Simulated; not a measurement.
# Na on Al (Aluminum) (100), part 3 of 4

This session takes Al (Aluminum) and sets out to prepare the clean (100) slab, then find where and how strongly Na adsorbs.


**5. Na at the bridge (Al-Al) site**

The input, input.yaml:

```yaml
crystal:
  lattice:
    - [3.9836191392, 0.0, 0.0]
    - [0.0, 3.9836191392, 0.0]
    - [0.0, 0.0, 24.9754287088]
  atoms:
    - { symbol: Al, position: [0.0, 0.5, 0.3403344983] }
    - { symbol: Al, position: [0.5, 0.0, 0.3403344983] }
    - { symbol: Al, position: [0.5, 0.5, 0.4200852642] }
    - { symbol: Al, position: [0.0, 0.0, 0.4200852642] }
    - { symbol: Al, position: [0.0, 0.5, 0.5019899204] }
    - { symbol: Al, position: [0.5, 0.0, 0.5019899204] }
    - { symbol: Al, position: [0.5, 0.5, 0.5828116624] }
    - { symbol: Al, position: [0.0, 0.0, 0.5828116624] }
    - { symbol: Na, position: [0.25, 0.75, 0.6837108313] }
basis:
  ecutwfc: 420
kpoints:
  mp_grid: { grid: [7, 7, 1] }
hamiltonian:
  xc: lda
scf:
  occupations: { method: gaussian, width: 0.1 }
output:
  forces: true
  eigenvalues: true
  write_density: true
  write_potential: true
  elf: true
  volumetric_format: npy
relax:
  adjacent_minimum: "off"
  f_tol: 0.03
  max_steps: 70
  constraints: [{ sites: [0, 1, 2, 3] }]
efield:
  axis: 3
  dipole_correction: true
```

On the command line:

```
dft run input.yaml --threads 1 --pin off --max-ram 2560MiB --backend cpu --events-out ev --progress --plain --runs-dir out
```

Standard output:

```text
Warning: RAYON_NUM_THREADS=1 ignored (pool sized by the plan → 1); use --threads N
Engine: dft, x86_64-unknown-linux-gnu
Pseudopotentials: kind: paw
Pseudopotential: Al, paw, valence charge 3, recommended cutoff 420 eV (normal), Al.paw
Pseudopotential: Na, paw, valence charge 9, recommended cutoff 420 eV (normal), Na.paw
Functional definition: SPW92
  exchange = slater_x
  correlation = pw_c
Crystal: 9 atoms, lattice volume = 396.341 Å³
Basis set: ecut = 420 eV, 7763 PW (Γ)
Bands: 26, of which v1, the nominal top of the filled ones, is band 17 counted from 1 (16 counted from 0)
Symmetry: 4 space group operations
Space group: Cmm2 (ITA 35), of the structure as read, at distance tolerance 7.3e-5 Å
k-points: 16 of 49
Non-local potential: Al, projectors of the file, l = 0: 2, l = 1: 2, l = 2: 1
Non-local potential: Na, projectors of the file, l = 0: 3, l = 1: 2, l = 2: 1
PAW form: soft (Blöchl's): semilocal exchange-correlation on the pseudo side does not see the compensation charge
PAW frozen core: Al, regenerated for the run's functional, and the local potential with it (the file was generated under x = pbe(κ = 0.804, μ = 0.2195149727645171), c = pbe(β = 0.06672455060314922))
PAW frozen core: Na, regenerated for the run's functional, and the local potential with it (the file was generated under x = pbe(κ = 0.804, μ = 0.2195149727645171), c = pbe(β = 0.06672455060314922))
PAW one-centre angular grid: Al, 110 points (default); XC on 64 Gauss nodes
PAW one-centre angular grid: Na, 110 points (default); XC on 64 Gauss nodes
Initial density: superposition of atomic densities (neutral atoms: chi_scale 0, normalization atom), corrected by the library's trained network
Initial wavefunctions: pseudopotential atomic-orbital guess
Functional: x = slater, c = lda
SCF iter   1: F=—  HF=-5567.617604 eV  |F-HF|=—  |Δ(HF+E_count)|=         —  Δρ=2.67e-3  dr2=7.74e-2  ethr=1.77e-3  p=0.152 e·Å  D=6.93e-2 V/Å  ΔV_dip=-1.73 eV  dr2_dipole=2.25e-2  V_vac-E_F(+/−)=2.64/4.37 eV  ⟨swp⟩=11.1  Hψ=2822  notcnv=0
efield: sawtooth ramp at fractional position 0.9620 (placed from the atoms, in the widest stretch of the axis that holds none; the zero of the levels goes with the place), width 0.1000; the density the first Hamiltonian is built on has a dipole p = 0.152 e·Å; the dipole correction subtracts the counter field D = 6.93e-2 V/Å, which shifts the + side's vacuum level by -1.73 eV against the − side's; the planar-averaged density in the ramp window peaks in size at 4.3e-5 e/Å³
preconditioner: auto → LDOS  [insulator: Δε(μ)=0.132 eV  Ē_g=6.093 eV  σ=0.100 eV  W_gap=0.65  n_scr=42 (ndim 8)  ℏωp=9.3 eV  f_vac=0.474  D(μ)=3.89/eV (n_scr^D=10)  ε∞_Penn≈3.3  β→1.0]
SCF iter   2: F=—  HF=-5567.608100 eV  |F-HF|=—  |Δ(HF+E_count)|=   9.50e-3  Δρ=1.33e-3  dr2=7.90e-3  ethr=2.34e-4  p=0.148 e·Å  D=6.74e-2 V/Å  ΔV_dip=-1.68 eV  dr2_dipole=1.43e-3  V_vac-E_F(+/−)=2.76/4.44 eV  ⟨swp⟩=2.1  Hψ=756  notcnv=0  defer=9
SCF iter   3: F=—  HF=-5567.606395 eV  |F-HF|=—  |Δ(HF+E_count)|=   1.70e-3  Δρ=8.08e-4  dr2=1.46e-3  ethr=2.39e-5  p=0.143 e·Å  D=6.53e-2 V/Å  ΔV_dip=-1.63 eV  dr2_dipole=1.73e-7  V_vac-E_F(+/−)=2.83/4.46 eV  ⟨swp⟩=2.1  Hψ=647  notcnv=0  defer=9
SCF iter   4: F=—  HF=-5567.605490 eV  |F-HF|=—  |Δ(HF+E_count)|=   9.06e-4  Δρ=6.33e-5  dr2=1.67e-5  ethr=4.41e-6  p=0.142 e·Å  D=6.47e-2 V/Å  ΔV_dip=-1.62 eV  dr2_dipole=2.19e-6  V_vac-E_F(+/−)=2.84/4.45 eV  ⟨swp⟩=2.1  Hψ=614  notcnv=0  defer=9
iter 5 did not close the SCF: its close was put off for the readings that it lacked (scf_convergence_deferred on its scf_iter line)
SCF iter   5: F=-5567.605493 eV  HF=-5567.605494 eV  |F-HF|=9.36e-7  |Δ(HF+E_count)|=   4.41e-6  Δρ=1.22e-5  dr2=1.64e-6  ethr=5.07e-8  p=0.142 e·Å  D=6.47e-2 V/Å  ΔV_dip=-1.61 eV  dr2_dipole=1.74e-7  V_vac-E_F(+/−)=2.84/4.45 eV  ⟨swp⟩=2.2  Hψ=666  notcnv=0  defer=9
SCF iter   6: F=-5567.605494 eV  HF=-5567.605494 eV  |F-HF|=2.58e-9  |Δ(HF+E_count)|=   2.90e-7  Δρ=3.77e-6  dr2=9.38e-8  ethr=4.96e-9  p=0.142 e·Å  D=6.46e-2 V/Å  ΔV_dip=-1.61 eV  dr2_dipole=1.61e-10  V_vac-E_F(+/−)=2.84/4.45 eV  ⟨swp⟩=18.9  Hψ=3826  notcnv=0
WARN: efield: at this solve's end the planar-averaged density reaches 1.14e-5 e/Å³ inside the ramp window [0.9220, 0.1021] (bound 1e-5 e/Å³), and -2.95e-6 e/Å³ on another of its planes; by the running means of the window's planes the mean density over a ramp is at most 1.04e-5 e/Å³, which is held to the bound (the quickstart, § The vacuum guard, A window that rings); the window's nearer edge stands 5.95 Å from this solve's nearest atom along the axis. Its work functions, free energy, forces, stress, dipole, levels and responses can be off, and this figure does not tell by how much. A short vacuum, a low `basis.ecutwfc` or `basis.ecutrho_ratio` and negative occupations (`scf.occupations.method`) can put density there. See the manual's quickstart, § The vacuum guard
SCF 1 converged in 6 iterations: F = -5567.605494 eV  dr2 = 9.38e-8
relax step   1: F+E_penalty+E_count = -5567.60549425 eV  Δ(F+E_penalty+E_count) = +0.000e0 eV  max|allowed force component| = 2.718e-1 eV/Å  Δτ_max = 0.0000 Å  (6 SCF iters, dr2 threshold 2.25e-5 eV, accepted)
Initial density: handed on by an earlier stage of this run
Initial wavefunctions: those handed on with the density
iter 1 solved again at ethr=3.62e-5 eV; its pass at ethr=3.10e-3 eV (dr2=1.20e-2 eV) is discarded
SCF iter   1: F=—  HF=-5567.622201 eV  |F-HF|=—  |Δ(HF+E_count)|=         —  Δρ=8.12e-4  dr2=1.48e-2  ethr=3.62e-5  p=0.142 e·Å  D=6.46e-2 V/Å  ΔV_dip=-1.61 eV  dr2_dipole=2.94e-3  V_vac-E_F(+/−)=2.83/4.45 eV  ⟨swp⟩=1.4  Hψ=1656  notcnv=0  defer=32
efield: sawtooth ramp at fractional position 0.9634 (placed anew in the vacuum of the place that an earlier solve handed on: the zero of the levels moves with the ramp), width 0.1000; the density the first Hamiltonian is built on has a dipole p = 0.142 e·Å; the dipole correction subtracts the counter field D = 6.46e-2 V/Å, which shifts the + side's vacuum level by -1.61 eV against the − side's; the planar-averaged density in the ramp window peaks in size at 8.3e-6 e/Å³
preconditioner: auto → LDOS  [insulator: Δε(μ)=0.177 eV  Ē_g=6.089 eV  σ=0.100 eV  W_gap=0.79  n_scr=42 (ndim 8)  ℏωp=9.3 eV  f_vac=0.471  D(μ)=2.67/eV (n_scr^D=8)  ε∞_Penn≈3.3  β→1.0]
SCF iter   2: F=—  HF=-5567.620580 eV  |F-HF|=—  |Δ(HF+E_count)|=   1.62e-3  Δρ=3.87e-4  dr2=2.53e-3  ethr=3.62e-5  p=0.140 e·Å  D=6.41e-2 V/Å  ΔV_dip=-1.60 eV  dr2_dipole=2.48e-4  V_vac-E_F(+/−)=2.83/4.43 eV  ⟨swp⟩=2.1  Hψ=577  notcnv=0  defer=32
SCF iter   3: F=—  HF=-5567.620147 eV  |F-HF|=—  |Δ(HF+E_count)|=   4.33e-4  Δρ=7.88e-5  dr2=9.61e-5  ethr=7.67e-6  p=0.142 e·Å  D=6.46e-2 V/Å  ΔV_dip=-1.61 eV  dr2_dipole=2.47e-6  V_vac-E_F(+/−)=2.83/4.44 eV  ⟨swp⟩=2.0  Hψ=560  notcnv=0  defer=32
SCF iter   4: F=-5567.620119 eV  HF=-5567.620120 eV  |F-HF|=5.79e-7  |Δ(HF+E_count)|=   2.71e-5  Δρ=1.61e-5  dr2=2.50e-6  ethr=1.40e-8  p=0.142 e·Å  D=6.47e-2 V/Å  ΔV_dip=-1.61 eV  dr2_dipole=4.05e-7  V_vac-E_F(+/−)=2.82/4.44 eV  ⟨swp⟩=19.7  Hψ=4341  notcnv=0
SCF 2 converged in 4 iterations: F = -5567.620119 eV  dr2 = 2.50e-6
relax step   2: F+E_penalty+E_count = -5567.62011909 eV  Δ(F+E_penalty+E_count) = -1.462e-2 eV  max|allowed force component| = 1.520e-1 eV/Å  Δτ_max = 0.0692 Å  (4 SCF iters, dr2 threshold 4.62e-6 eV, accepted)
SCF iter   1: F=—  HF=-5567.626655 eV  |F-HF|=—  |Δ(HF+E_count)|=         —  Δρ=4.47e-4  dr2=8.78e-3  ethr=1.14e-4  p=0.142 e·Å  D=6.47e-2 V/Å  ΔV_dip=-1.61 eV  dr2_dipole=1.90e-3  V_vac-E_F(+/−)=2.82/4.44 eV  ⟨swp⟩=3.0  Hψ=1048  notcnv=0  defer=34
efield: sawtooth ramp at fractional position 0.9634 (handed on by an earlier solve), width 0.1000; the density the first Hamiltonian is built on has a dipole p = 0.142 e·Å; the dipole correction subtracts the counter field D = 6.47e-2 V/Å, which shifts the + side's vacuum level by -1.61 eV against the − side's; the planar-averaged density in the ramp window peaks in size at 7.3e-6 e/Å³
preconditioner: auto → LDOS  [insulator: Δε(μ)=0.151 eV  Ē_g=6.097 eV  σ=0.100 eV  W_gap=0.71  n_scr=42 (ndim 8)  ℏωp=9.3 eV  f_vac=0.469  D(μ)=3.18/eV (n_scr^D=8)  ε∞_Penn≈3.3  β→1.0]
SCF iter   2: F=—  HF=-5567.625914 eV  |F-HF|=—  |Δ(HF+E_count)|=   7.42e-4  Δρ=1.87e-4  dr2=1.14e-3  ethr=2.66e-5  p=0.142 e·Å  D=6.50e-2 V/Å  ΔV_dip=-1.62 eV  dr2_dipole=5.07e-4  V_vac-E_F(+/−)=2.83/4.45 eV  ⟨swp⟩=1.1  Hψ=545  notcnv=0  defer=34
SCF iter   3: F=—  HF=-5567.625846 eV  |F-HF|=—  |Δ(HF+E_count)|=   6.80e-5  Δρ=3.17e-5  dr2=1.61e-5  ethr=3.47e-6  p=0.141 e·Å  D=6.46e-2 V/Å  ΔV_dip=-1.61 eV  dr2_dipole=6.65e-8  V_vac-E_F(+/−)=2.83/4.44 eV  ⟨swp⟩=2.1  Hψ=536  notcnv=0  defer=34
SCF iter   4: F=—  HF=-5567.625842 eV  |F-HF|=—  |Δ(HF+E_count)|=   3.44e-6  Δρ=1.11e-5  dr2=2.31e-6  ethr=4.38e-9  p=0.141 e·Å  D=6.46e-2 V/Å  ΔV_dip=-1.61 eV  dr2_dipole=8.44e-8  V_vac-E_F(+/−)=2.83/4.45 eV  ⟨swp⟩=20.8  Hψ=4381  notcnv=0
SCF iter   5: F=-5567.625842 eV  HF=-5567.625842 eV  |F-HF|=3.37e-8  |Δ(HF+E_count)|=   9.84e-9  Δρ=2.38e-6  dr2=8.48e-8  ethr=4.38e-9  p=0.141 e·Å  D=6.46e-2 V/Å  ΔV_dip=-1.61 eV  dr2_dipole=8.98e-9  V_vac-E_F(+/−)=2.83/4.45 eV  ⟨swp⟩=12.9  Hψ=3001  notcnv=0
SCF 3 converged in 5 iterations: F = -5567.625842 eV  dr2 = 8.48e-8
relax step   3: F+E_penalty+E_count = -5567.62584208 eV  Δ(F+E_penalty+E_count) = -5.723e-3 eV  max|allowed force component| = 3.053e-2 eV/Å  Δτ_max = 0.0371 Å  (5 SCF iters, dr2 threshold 1.44e-6 eV, accepted)
SCF iter   1: F=—  HF=-5567.626357 eV  |F-HF|=—  |Δ(HF+E_count)|=         —  Δρ=1.75e-4  dr2=9.09e-4  ethr=8.66e-5  p=0.141 e·Å  D=6.46e-2 V/Å  ΔV_dip=-1.61 eV  dr2_dipole=1.07e-4  V_vac-E_F(+/−)=2.83/4.45 eV  ⟨swp⟩=2.6  Hψ=900  notcnv=0  defer=34
efield: sawtooth ramp at fractional position 0.9634 (handed on by an earlier solve), width 0.1000; the density the first Hamiltonian is built on has a dipole p = 0.141 e·Å; the dipole correction subtracts the counter field D = 6.46e-2 V/Å, which shifts the + side's vacuum level by -1.61 eV against the − side's; the planar-averaged density in the ramp window peaks in size at 9.9e-6 e/Å³
preconditioner: auto → LDOS  [insulator: Δε(μ)=0.133 eV  Ē_g=6.088 eV  σ=0.100 eV  W_gap=0.64  n_scr=42 (ndim 8)  ℏωp=9.3 eV  f_vac=0.468  D(μ)=3.32/eV (n_scr^D=8)  ε∞_Penn≈3.3  β→1.0]
SCF iter   2: F=—  HF=-5567.626270 eV  |F-HF|=—  |Δ(HF+E_count)|=   8.69e-5  Δρ=4.09e-5  dr2=6.33e-5  ethr=2.76e-6  p=0.141 e·Å  D=6.43e-2 V/Å  ΔV_dip=-1.61 eV  dr2_dipole=3.05e-5  V_vac-E_F(+/−)=2.84/4.45 eV  ⟨swp⟩=1.8  Hψ=595  notcnv=0  defer=34
SCF iter   3: F=—  HF=-5567.626299 eV  |F-HF|=—  |Δ(HF+E_count)|=   2.90e-5  Δρ=1.82e-5  dr2=6.36e-6  ethr=1.92e-7  p=0.141 e·Å  D=6.42e-2 V/Å  ΔV_dip=-1.60 eV  dr2_dipole=7.63e-7  V_vac-E_F(+/−)=2.84/4.44 eV  ⟨swp⟩=2.1  Hψ=559  notcnv=0  defer=34
SCF iter   4: F=—  HF=-5567.626299 eV  |F-HF|=—  |Δ(HF+E_count)|=   6.98e-7  Δρ=3.18e-6  dr2=1.20e-7  ethr=1.93e-8  p=0.141 e·Å  D=6.43e-2 V/Å  ΔV_dip=-1.60 eV  dr2_dipole=1.93e-8  V_vac-E_F(+/−)=2.84/4.44 eV  ⟨swp⟩=2.1  Hψ=543  notcnv=0  defer=34
SCF iter   5: F=-5567.626299 eV  HF=-5567.626299 eV  |F-HF|=4.77e-9  |Δ(HF+E_count)|=   1.49e-8  Δρ=1.11e-6  dr2=3.07e-8  ethr=3.03e-10  p=0.141 e·Å  D=6.43e-2 V/Å  ΔV_dip=-1.61 eV  dr2_dipole=9.71e-10  V_vac-E_F(+/−)=2.84/4.44 eV  ⟨swp⟩=18.0  Hψ=3462  notcnv=0
SCF 4 converged in 5 iterations: F = -5567.626299 eV  dr2 = 3.07e-8
relax step   4: F+E_penalty+E_count = -5567.62629858 eV  Δ(F+E_penalty+E_count) = -4.565e-4 eV  max|allowed force component| = 4.094e-3 eV/Å  Δτ_max = 0.0267 Å  (5 SCF iters, accepted)
WARN: The output density's exchange-correlation potential varies sharply where the density is thin. Do not read a vacuum level from v_tot or v_xc, or from such a field of the output density. On a cell that repeats whose density bears no net charge and no dipole along the vacuum's axis use v_es (v_loc + v_h of the components); under efield.dipole_correction with no amplitude use v_es + v_field, which holds any external_charges[].barrier, or the levels of the report's work_function block, which leave it out; under a non-zero efield.amplitude the vacuum is tilted and has no level; on a cell that repeats and bears such a dipole with no correction it is tilted too, and efield.dipole_correction with no amplitude gives each side of its ramp a level where efield: is served; in a cell that repeats whose density bears a net charge (total_charge, or a fill off its count) it is curved and has none; of a slab under crystal.periodic whose density bears no net charge use v_es, which has a level on each side, short of where the two are joined; of another it falls or rises all the way out and has none; of a slab beside external_charges read slab_vacuum_level instead, which it has where they leave it neutral. The grid or the basis barely resolves most such structure, and the values can differ between equally converged runs; as a rule a tighter scf.convergence.dr2_threshold does not remove it. Where the density itself ripples (under the LDA too) a higher basis.ecutwfc lessens it. The files hold the spikes' plane waves up to the density's cutoff. Files: v_tot_of_output_density and the like, and their columns of v_z.tsv (output.write_potential); v_xc_of_output_density and the like, and their columns of v_comp_z.tsv (output.write_potential_components). Measured: with its Gaussian average of σ = 0.25 Å subtracted twice, the exchange-correlation potential is over 0.1 eV at 16 of the grid points where the equally averaged density (valence and model cores) is under 1e-3 e/Å³, and 0.126 eV at the most among them, at an averaged density of 1.5e-6 e/Å³. The input density's (outcome.potential() and, of a run that writes arrays, v_tot and v_xc) is over 0.1 eV, so measured, at 16 points of its own thin density, 0.129 eV at the most. See output.write_potential in the manual, Limitations
SCF converged after 5 iterations
Free energy (F): -5567.626299 eV
Harris-Foulkes:  -5567.626299 eV  (|F-HF|=4.77e-9)
Internal energy: -5567.610154 eV  (E = F + TS)
E sigma→0 (E₀):  -5567.618226 eV
Entropy (-TS):   -0.016145 eV (-1.794 meV/atom)
Fermi energy:    0.690004 eV
Dipole field:    D = 0.064247 V/Å  (p = 0.140722 e·Å, saw-weighted, corrected)
Work function:   Φ+ = 2.8393 eV   Φ− = 4.4442 eV
Levels:          The Fermi level and band energies are counted from a zero that moves with the ramp; work functions are not
--- Per-component energies (eV) ---
  E_band       = -336.351855
  E_kinetic    = 297.105291
  E_local      = -9348.883117  (includes V_loc(G=0)·N_el)
  E_nonlocal   = 206.113610
  E_hartree    = 4430.012676
  E_xc         = -348.122079
  E_vxc        = -277.794853  (∫ρ·V_xc dr)
  E_paw        = -3790.700118  (= ΣΔE_a)
  E_vpaw       = -72.372750  (= ΣTr[D̂ρ^β])
  E_aug_tail   = -0.000045  (compensation charges beyond the density's cutoff)
  E_efield     = 0.004521  (sawtooth field / dipole correction)
  E_vefield    = -0.537986  (∫n·V_field dr)
  E_ewald      = 2986.272486
  E_core_change = 0.586622  (= ΣΔE_core)
  E_smearing   = -0.016145  (= −TS)
  E_closure    = -0.000000  (closes the sum)
  Σ components = -5567.626299   (vs F -5567.626299, Δ=0.00e0)
--- Forces (eV/Å), atoms counted from 1 ---
  atom   1  Al     0.00111048     0.00111048    -0.11848274
  atom   2  Al    -0.00111048    -0.00111048    -0.11848274
  atom   3  Al    -0.00505464     0.00505464     0.11619412
  atom   4  Al     0.00505464    -0.00505464     0.11619412
  atom   5  Al     0.00006251     0.00006251     0.00409421
  atom   6  Al    -0.00006251    -0.00006251     0.00409421
  atom   7  Al     0.00023983    -0.00023983    -0.00155364
  atom   8  Al    -0.00023983     0.00023983    -0.00155364
  atom   9  Na    -0.00000000     0.00000000    -0.00039446
  max |Σ_I F_I| component: 1.09e-4 eV/Å
--- Band table (eV; the first three rows and the last of 16) ---
  k-point 0: bands = ["-52.0838", "-24.5913", "-24.5829", "-24.5797", "-10.1319", "-8.8377", "-6.6532", "-4.0036", "-1.8708", "-1.7625", "-1.7591", "-0.5928", "-0.5843", "-0.3821", "-0.3753", "-0.0041", "0.9559", "0.9650", "1.4750", "1.4934", "1.8577", "2.8621", "3.0773", "3.1446", "4.0336", "4.0361"]
  k-point 1: bands = ["-52.0837", "-24.5911", "-24.5839", "-24.5802", "-9.9427", "-8.6501", "-6.4675", "-3.8188", "-3.5130", "-2.2828", "-1.6875", "-1.5881", "-0.4163", "-0.1763", "-0.1730", "0.1854", "1.0917", "1.6563", "1.7535", "2.0324", "2.3107", "2.9128", "3.3296", "3.3674", "4.1957", "4.2507"]
  k-point 2: bands = ["-52.0836", "-24.5907", "-24.5873", "-24.5804", "-9.3766", "-8.0886", "-5.9120", "-5.4829", "-4.2283", "-3.2662", "-2.0939", "-1.1512", "-1.0696", "0.1011", "0.2775", "0.6080", "0.7511", "1.6327", "2.1723", "2.5343", "2.5564", "2.5979", "3.7221", "3.7656", "3.8504", "4.2618"]
  k-point 15: bands = ["-52.0833", "-24.5908", "-24.5896", "-24.5875", "-6.7659", "-5.5041", "-5.4812", "-5.4774", "-4.2291", "-4.2127", "-4.1977", "-3.3524", "-2.9570", "-2.1297", "-2.0655", "-1.0079", "-0.5393", "0.4548", "0.5960", "1.1332", "2.1002", "2.6046", "2.7944", "3.3242", "3.9236", "4.4686"]
--- Relaxed structure (4 steps of the walk, 4 accepted, 0 SCFs on fresh bases) ---
  F+E_penalty+E_count = -5567.62629858 eV   max|allowed force component| = 4.094e-3 eV/Å
  atoms:
    - { symbol: Al, position: [0.0, 0.5, 0.34033449829999995] }
    - { symbol: Al, position: [0.5, 0.0, 0.34033449829999995] }
    - { symbol: Al, position: [0.5, 0.5, 0.4200852642] }
    - { symbol: Al, position: [0.0, 0.0, 0.4200852642] }
    - { symbol: Al, position: [0.0011325987019943384, 0.5011325987019943, 0.5030720921361008] }
    - { symbol: Al, position: [0.4988674012980057, -0.0011325987019943382, 0.5030720921361008] }
    - { symbol: Al, position: [0.503632616781974, 0.49636738321802604, 0.583516967143955] }
    - { symbol: Al, position: [-0.0036326167819740202, 0.0036326167819740202, 0.583516967143955] }
    - { symbol: Na, position: [0.25, 0.75, 0.6890350151745321] }
```

Wall time 17 s (1 thread of AMD EPYC 9R05 (Zen 5), shared host); peak memory 0.52 GiB.

The steps of the relaxation:

| step | energy from step 1 (eV/cell) | largest force component (eV/Å) |
| --- | --- | --- |
| 1 | 0.0000 | 0.2718 |
| 2 | -0.0146 | 0.1520 |
| 3 | -0.0203 | 0.0305 |
| 4 | -0.0208 | 0.0041 |

Step 1 is the start.

From the log: work function 2.84 eV (top face), 4.44 eV (bottom face); dipole along +c 0.141 e·Å per cell.

Plane-averaged electrostatic potential energy of an electron across the slab, counted from the Fermi level:

(z (Å), V (eV)): (2.78, 4.44), (3.05, 4.44), (3.61, 4.44), (3.89, 4.44), (4.44, 4.44), (4.72, 4.44), (5.27, 4.43), (5.55, 4.42), (6.11, 4.32), (6.38, 4.20), (6.94, 3.44), (7.22, 2.47), (7.77, -2.52), (8.05, -5.29), (8.60, -6.18), (8.88, -5.91), (9.44, -2.36), (9.71, -3.28), (10.27, -6.28), (10.55, -6.38), (11.10, -4.65), (11.38, -2.21), (11.93, -4.43), (12.21, -6.07), (12.77, -6.32), (13.04, -5.60), (13.60, -2.13), (13.88, -3.88), (14.43, -6.22), (14.71, -6.16), (15.26, -3.03), (15.54, 0.18), (16.10, 2.16), (16.37, 1.66), (16.93, -2.64), (17.21, -4.25), (17.76, -0.81), (18.04, 0.58), (18.59, 1.76), (18.87, 2.10), (19.43, 2.51), (19.70, 2.63), (20.26, 2.75), (20.54, 2.79), (21.09, 2.82), (21.37, 2.83), (21.92, 2.83), (22.20, 2.84), (22.76, 2.84), (23.03, 2.84)

The maps below are laid out on this run's own conventional cell (a, b, c = 5.634, 5.634, 24.975 Å).

Density in a lattice plane of the grid's cell (edges 5.63 and 24.98 Å, at 0.000 of the third edge), which holds Al and Na.

Values in e/Å³, 12 rows by 6 columns:
```
0.00 0.00 0.00 0.00 0.00 0.00
0.00 0.00 0.00 0.00 0.00 0.00
0.01 0.01 0.01 0.01 0.01 0.01
0.04 0.73 0.73 0.04 0.03 0.03
0.07 0.22 0.22 0.07 0.22 0.22
0.12 0.18 0.18 0.12 0.18 0.18
0.07 0.22 0.22 0.07 0.22 0.22
0.09 0.17 0.17 0.09 0.17 0.17
0.00 0.01 0.01 0.00 0.01 0.01
0.00 0.00 0.00 0.00 0.00 0.00
0.00 0.00 0.00 0.00 0.00 0.00
0.00 0.00 0.00 0.00 0.00 0.00
```
Columns run along the first of these edges and rows up along the second, over one cell in 6 and 12 even steps from the bottom left corner. Atoms in the plane (fractional): Al at (0.50, 0.42), Al at (0.00, 0.42), Al at (0.50, 0.58), Al at (1.00, 0.58), Na at (0.25, 0.69).

ELF in the same plane.

Values, 12 rows by 6 columns:
```
0.00 0.00 0.00 0.00 0.00 0.00
0.11 0.14 0.14 0.11 0.09 0.09
0.45 0.08 0.08 0.45 0.43 0.43
0.23 0.42 0.42 0.23 0.24 0.24
0.44 0.67 0.67 0.42 0.69 0.69
0.22 0.52 0.52 0.22 0.51 0.51
0.25 0.60 0.60 0.22 0.60 0.60
0.21 0.64 0.64 0.20 0.64 0.64
0.03 0.07 0.07 0.03 0.07 0.07
0.00 0.00 0.00 0.00 0.00 0.00
0.00 0.00 0.00 0.00 0.00 0.00
0.00 0.00 0.00 0.00 0.00 0.00
```
Columns run along the first of these edges and rows up along the second, over one cell in 6 and 12 even steps from the bottom left corner. Atoms in the plane (fractional): Al at (0.50, 0.42), Al at (0.00, 0.42), Al at (0.50, 0.58), Al at (1.00, 0.58), Na at (0.25, 0.69).

Both are smooth fields of the valence electrons: close to the nuclei they are not physical.

Maxima of ELF outside the ion cores: 0.85 on the Al–Na line, 1.1 Å from Al; 0.83 beside Al, off the lines to its neighbours, 1.2 Å from Al; 0.81 on the Al–Al line, 1.1 Å from Al.

(Part 3 of 4 ends here.)
